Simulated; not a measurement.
# Ge2H3 (doublet): one geometry, many settings at distance Ge1–H3 = 1.897 Å, part 2 of 2

Gaussian basis; the settings change from run to run. Earlier steps stand in the parts before.

### 8 MP2 on ROHF/cc-pVDZ

File in.yaml:

```yaml
crystal:
  periodic: [false, false, false]
  atoms:
    - {symbol: Ge, position_ang: [0.000000, 0.011337, 1.179751]}
    - {symbol: Ge, position_ang: [0.000000, -0.036186, -1.224850]}
    - {symbol: H, position_ang: [0.000000, 1.489247, 2.369033]}
    - {symbol: H, position_ang: [0.000000, -1.257089, 2.067127]}
    - {symbol: H, position_ang: [0.000000, 1.558676, -1.185949]}
basis:
  gaussian: {orbitals: cc-pVDZ}
magnetization: {spin_polarized: false, initial_magnetization: 1}
correlation: {method: mp2, electrons: outside_noble_gas}
accuracy: high
scf: {lower_state_search: off}
output: {forces: true}
```

The run is started by

```bash
$ dft run in.yaml --threads 1 --pin off --events-out ev --progress --plain --max-ram 2393MiB
```

Standard output:

```text
Functional definition: HF
  name "HF"
  cite "Fock, Z. Phys. 61, 126 (1930) doi:10.1007/BF01340294"
  parent pbe
  exchange = exact_x
  correlation = 0
these checks for a lower state are left out or cut short: starts, cluster_reference, orbital_swaps, neighbouring_geometries, increment
1474 factors; integrals over basis functions are off by at most 4.4e-9 eV
mean field evaluation 1: about -112990.0685 eV, gradient 9.3e0 eV
mean field evaluation 2: about -112990.0827 eV, gradient 9.3e0 eV
mean field evaluation 4: about -112990.6880 eV, gradient 1.1e0 eV
mean field evaluation 8: about -112990.7096 eV, gradient 1.5e-1 eV
mean field evaluation 16: about -112990.7104 eV, gradient 4.8e-8 eV
mean field -112990.71044102 eV, -4152.3320208531 hartree, gradient 4.8e-8 eV, S^2 0.750000; 0 other end points of the search recorded, 0 dependent functions left out
28 core orbitals not correlated: weight in the atoms' cores, before any rotation towards them, 1.000 or more for the frozen orbitals, at most 0.000 for the correlated occupied ones
reference -112990.71044102 eV, -4152.3320208531 hartree; 6, 5 occupied and 35, 36 virtual orbitals, 1474 factors
second order -4.51890387 eV of doubles, -0.03551769 eV of singles
the calculation of the forces begins
Total energy: -112995.26486258 eV, -4152.4993927583 hartree
Atom 0 at     0.000000     0.011337     1.179751 Å, force    -0.000000     2.198018     1.934845 eV/Å
Atom 1 at     0.000000    -0.036186    -1.224850 Å, force     0.000000     0.112496    -0.199076 eV/Å
Atom 2 at     0.000000     1.489247     2.369033 Å, force    -0.000000    -2.290009    -1.777069 eV/Å
Atom 3 at     0.000000    -1.257089     2.067127 Å, force    -0.000000     0.037314     0.096278 eV/Å
Atom 4 at     0.000000     1.558676    -1.185949 Å, force     0.000000    -0.057819    -0.054978 eV/Å
Dipole moment:    -0.000000    -0.091328     0.035781 e Å
Checks for a lower state left out: starts, cluster_reference, orbital_swaps, neighbouring_geometries, increment
```

Run time: 7 s. Hardware: 1 thread of AMD EPYC 9R14, shared host.

### 9 BCCD on UHF/cc-pVDZ

in.yaml, as its differences from that of step 8:

```diff
@@ -10,6 +10,4 @@
   gaussian: {orbitals: cc-pVDZ}
-magnetization: {spin_polarized: false, initial_magnetization: 1}
-correlation: {method: mp2, electrons: outside_noble_gas}
-accuracy: high
-scf: {lower_state_search: off}
+magnetization: {spin_polarized: true, initial_magnetization: 1}
+correlation: {method: bccd, electrons: outside_noble_gas}
 output: {forces: true}
```

Launched as before.

Standard output:

```text
Functional definition: HF
  name "HF"
  cite "Fock, Z. Phys. 61, 126 (1930) doi:10.1007/BF01340294"
  parent pbe
  exchange = exact_x
  correlation = 0
786 factors; integrals over basis functions are off by at most 1.2e-3 eV
mean field evaluation 1: about -112990.0785 eV, gradient 7.0e0 eV
mean field evaluation 2: about -112990.0823 eV, gradient 7.0e0 eV
mean field evaluation 4: about -112990.7397 eV, gradient 9.1e-1 eV
mean field evaluation 8: about -112990.7788 eV, gradient 7.3e-2 eV
mean field evaluation 16: about -112990.6550 eV, gradient 2.3e0 eV
mean field evaluation 32: about -112990.7311 eV, gradient 8.2e-1 eV
mean field evaluation 64: about -112988.2681 eV, gradient 2.4e-1 eV
mean field evaluation 96: about -112989.0198 eV, gradient 1.9e0 eV
mean field evaluation 128: about -112988.2733 eV, gradient 9.2e-3 eV
mean field evaluation 160: about -112987.2267 eV, gradient 1.2e-2 eV
mean field -112990.77916770 eV, -4152.3345465122 hartree, gradient 2.6e-6 eV, S^2 0.764624; 8 other end points of the search recorded, 0 dependent functions left out
determinant -112990.77916770 eV, -4152.3345465122 hartree, with singles and doubles -112996.38030661 eV, -4152.5403845703 hartree
determinant -112989.21213396 eV, -4152.2769590845 hartree, with singles and doubles -112994.95198783 eV, -4152.4878948234 hartree
determinant -112989.05455028 eV, -4152.2711679907 hartree, with singles and doubles -112995.06360234 eV, -4152.4919965811 hartree
determinant -112988.27326492 eV, -4152.2424562836 hartree, with singles and doubles -112993.51349486 eV, -4152.4350311818 hartree
determinant -112987.70725484 eV, -4152.2216557968 hartree, with singles and doubles -112993.61655373 eV, -4152.4388185253 hartree
28 core orbitals not correlated: weight in the atoms' cores, before any rotation towards them, 1.000 or more for the frozen orbitals, at most 0.000 for the correlated occupied ones
reference -112990.77916770 eV, -4152.3345465122 hartree; 6, 5 occupied and 35, 36 virtual orbitals, 786 factors
second order -4.47356573 eV of doubles, -0.00000000 eV of singles
cycle   1  -5.59529893 eV  change    5.8e-3 eV  update   5.9e-3
cycle   2  -5.59431394 eV  change    9.8e-4 eV  update   2.5e-3
cycle   3  -5.59283120 eV  change    1.5e-3 eV  update   1.8e-3
cycle   4  -5.59267177 eV  change    1.6e-4 eV  update   9.7e-4
cycle   5  -5.59297168 eV  change   -3.0e-4 eV  update   3.5e-4
cycle   6  -5.59302775 eV  change   -5.6e-5 eV  update   1.3e-4
cycle   7  -5.59303788 eV  change   -1.0e-5 eV  update   5.4e-5
cycle   8  -5.59303113 eV  change    6.8e-6 eV  update   2.2e-5
cycle   9  -5.59302095 eV  change    1.0e-5 eV  update   8.2e-6
cycle  10  -5.59301806 eV  change    2.9e-6 eV  update   2.9e-6
cycle  11  -5.59301800 eV  change    6.2e-8 eV  update   1.1e-6
cycle  12  -5.59301845 eV  change   -4.5e-7 eV  update   4.4e-7
cycle  13  -5.59301855 eV  change   -9.5e-8 eV  update   1.9e-7
the calculation of the forces begins
Total energy: -112996.37218625 eV, -4152.5400861527 hartree
Atom 0 at     0.000000     0.011337     1.179751 Å, force    -0.000000     2.083391     1.907217 eV/Å
Atom 1 at     0.000000    -0.036186    -1.224850 Å, force     0.000000     0.048417    -0.290862 eV/Å
Atom 2 at     0.000000     1.489247     2.369033 Å, force     0.000000    -2.130012    -1.669036 eV/Å
Atom 3 at     0.000000    -1.257089     2.067127 Å, force    -0.000000    -0.035351     0.138156 eV/Å
Atom 4 at     0.000000     1.558676    -1.185949 Å, force    -0.000000     0.033555    -0.085475 eV/Å
Dipole moment:    -0.000000    -0.089536    -0.000243 e Å
```

It took 14 s on 1 thread of AMD EPYC 9R14, shared host.

From the report: ⟨S²⟩ of the determinant 0.765 (pure doublet: 0.75); correlation -5.5930 eV; largest double amplitude 0.07.

### 10 BCCD(T) on ROHF/cc-pVDZ

in.yaml, as its differences from that of step 9:

```diff
@@ -10,4 +10,4 @@
   gaussian: {orbitals: cc-pVDZ}
-magnetization: {spin_polarized: true, initial_magnetization: 1}
-correlation: {method: bccd, electrons: outside_noble_gas}
+magnetization: {spin_polarized: false, initial_magnetization: 1}
+correlation: {method: bccd_t, electrons: outside_noble_gas, diis_vectors: 12}
 output: {forces: true}
```

The command is unchanged.

Standard output:

```text
Functional definition: HF
  name "HF"
  cite "Fock, Z. Phys. 61, 126 (1930) doi:10.1007/BF01340294"
  parent pbe
  exchange = exact_x
  correlation = 0
786 factors; integrals over basis functions are off by at most 1.2e-3 eV
mean field evaluation 1: about -112990.0794 eV, gradient 9.3e0 eV
mean field evaluation 2: about -112990.0831 eV, gradient 9.3e0 eV
mean field evaluation 4: about -112990.6876 eV, gradient 1.1e0 eV
mean field evaluation 8: about -112990.7103 eV, gradient 1.1e-2 eV
mean field evaluation 16: about -112990.6834 eV, gradient 1.1e0 eV
mean field evaluation 32: about -112988.9434 eV, gradient 1.1e-3 eV
mean field evaluation 64: about -112987.6471 eV, gradient 3.8e-1 eV
mean field -112990.71030253 eV, -4152.3320157638 hartree, gradient 2.4e-6 eV, S^2 0.750000; 2 other end points of the search recorded, 0 dependent functions left out
mean field evaluation 96: about -112990.7746 eV, gradient 1.7e-1 eV
determinant -112990.71030253 eV, -4152.3320157638 hartree, with singles and doubles -112996.37650786 eV, -4152.5402449690 hartree
determinant -112988.94343463 eV, -4152.2670845661 hartree, with singles and doubles -112995.06373397 eV, -4152.4920014184 hartree
determinant -112987.64695287 eV, -4152.2194397401 hartree, with singles and doubles -112993.61357256 eV, -4152.4387089693 hartree
28 core orbitals not correlated: weight in the atoms' cores, before any rotation towards them, 1.000 or more for the frozen orbitals, at most 0.000 for the correlated occupied ones
reference -112990.71030253 eV, -4152.3320157638 hartree; 6, 5 occupied and 35, 36 virtual orbitals, 786 factors
second order -4.51885492 eV of doubles, -0.03551773 eV of singles
cycle   1  -5.66179910 eV  change    4.4e-3 eV  update   4.6e-3
cycle   2  -5.66107926 eV  change    7.2e-4 eV  update   1.6e-3
cycle   3  -5.66009146 eV  change    9.9e-4 eV  update   1.1e-3
cycle   4  -5.65994102 eV  change    1.5e-4 eV  update   5.7e-4
cycle   5  -5.66005893 eV  change   -1.2e-4 eV  update   2.6e-4
cycle   6  -5.66007490 eV  change   -1.6e-5 eV  update   1.1e-4
cycle   7  -5.66007402 eV  change    8.8e-7 eV  update   4.8e-5
cycle   8  -5.66007220 eV  change    1.8e-6 eV  update   1.9e-5
cycle   9  -5.66006783 eV  change    4.4e-6 eV  update   7.0e-6
cycle  10  -5.66006663 eV  change    1.2e-6 eV  update   3.0e-6
cycle  11  -5.66006697 eV  change   -3.5e-7 eV  update   1.3e-6
cycle  12  -5.66006744 eV  change   -4.7e-7 eV  update   5.0e-7
perturbative correction -0.19983350 eV, -0.0073437455 hartree
the calculation of the forces begins
Total energy: -112996.57020347 eV, -4152.5473631514 hartree
Atom 0 at     0.000000     0.011337     1.179751 Å, force     0.000000     2.083326     1.880738 eV/Å
Atom 1 at     0.000000    -0.036186    -1.224850 Å, force     0.000000    -0.009636    -0.367186 eV/Å
Atom 2 at     0.000000     1.489247     2.369033 Å, force    -0.000000    -2.070840    -1.606209 eV/Å
Atom 3 at     0.000000    -1.257089     2.067127 Å, force    -0.000000    -0.074350     0.163989 eV/Å
Atom 4 at     0.000000     1.558676    -1.185949 Å, force     0.000000     0.071499    -0.071331 eV/Å
Dipole moment:    -0.000000    -0.090499     0.007714 e Å
```

Wall time 11 s (1 thread of AMD EPYC 9R14, shared host).

From the report: correlation -5.8599 eV; largest double amplitude 0.07.

### 11 All runs side by side

Where basis and cores are those of an earlier UCCSDT(Q)/cc-pVDZ run (-112996.6244 eV), and the state is the same kind, the miss against it is given.

```
                  level         correlated  functions   energy (eV)  from UCCSDT(Q) (meV)   time
     MP2 on UHF/cc-pVDZ            valence         69  -112996.2632                        3.6 s
 CCSD(T) on UHF/cc-pVDZ  outside noble gas         69  -112996.5701                  54.3  1.8 s
     NEVPT2(1,6)/STO-3G  outside noble gas         39  -111706.9478                        1.5 s
           CISDT/STO-3G            valence         39  -111708.2534                        6.5 s
    MP2 on ROHF/cc-pVDZ  outside noble gas         69  -112995.2649                1359.5    2 s
      MP2 on UHF/STO-3G            valence         39  -111707.3560                        1.4 s
    MP2 on ROHF/cc-pVDZ  outside noble gas         69  -112995.2649                1359.5    7 s
    BCCD on UHF/cc-pVDZ  outside noble gas         69  -112996.3722                 252.2   14 s
BCCD(T) on ROHF/cc-pVDZ  outside noble gas         69  -112996.5702                  54.2   11 s
```

### 12 Results

The summary covers parts 1 to 2.

| quantity | value |
| --- | --- |
| runs | 9 |
| quickest | MP2 on UHF/STO-3G, 1.4 s |
| slowest | BCCD on UHF/cc-pVDZ, 14 s |

**Reading.** Total energies in different bases, with other cores or another treatment of relativity can't be set against each other. BCCD on UHF/cc-pVDZ took 10 times as long as MP2 on UHF/STO-3G; the jobs differ in more than the method. Among the correlated runs with a miss given, it spans +54 to +1360 meV.
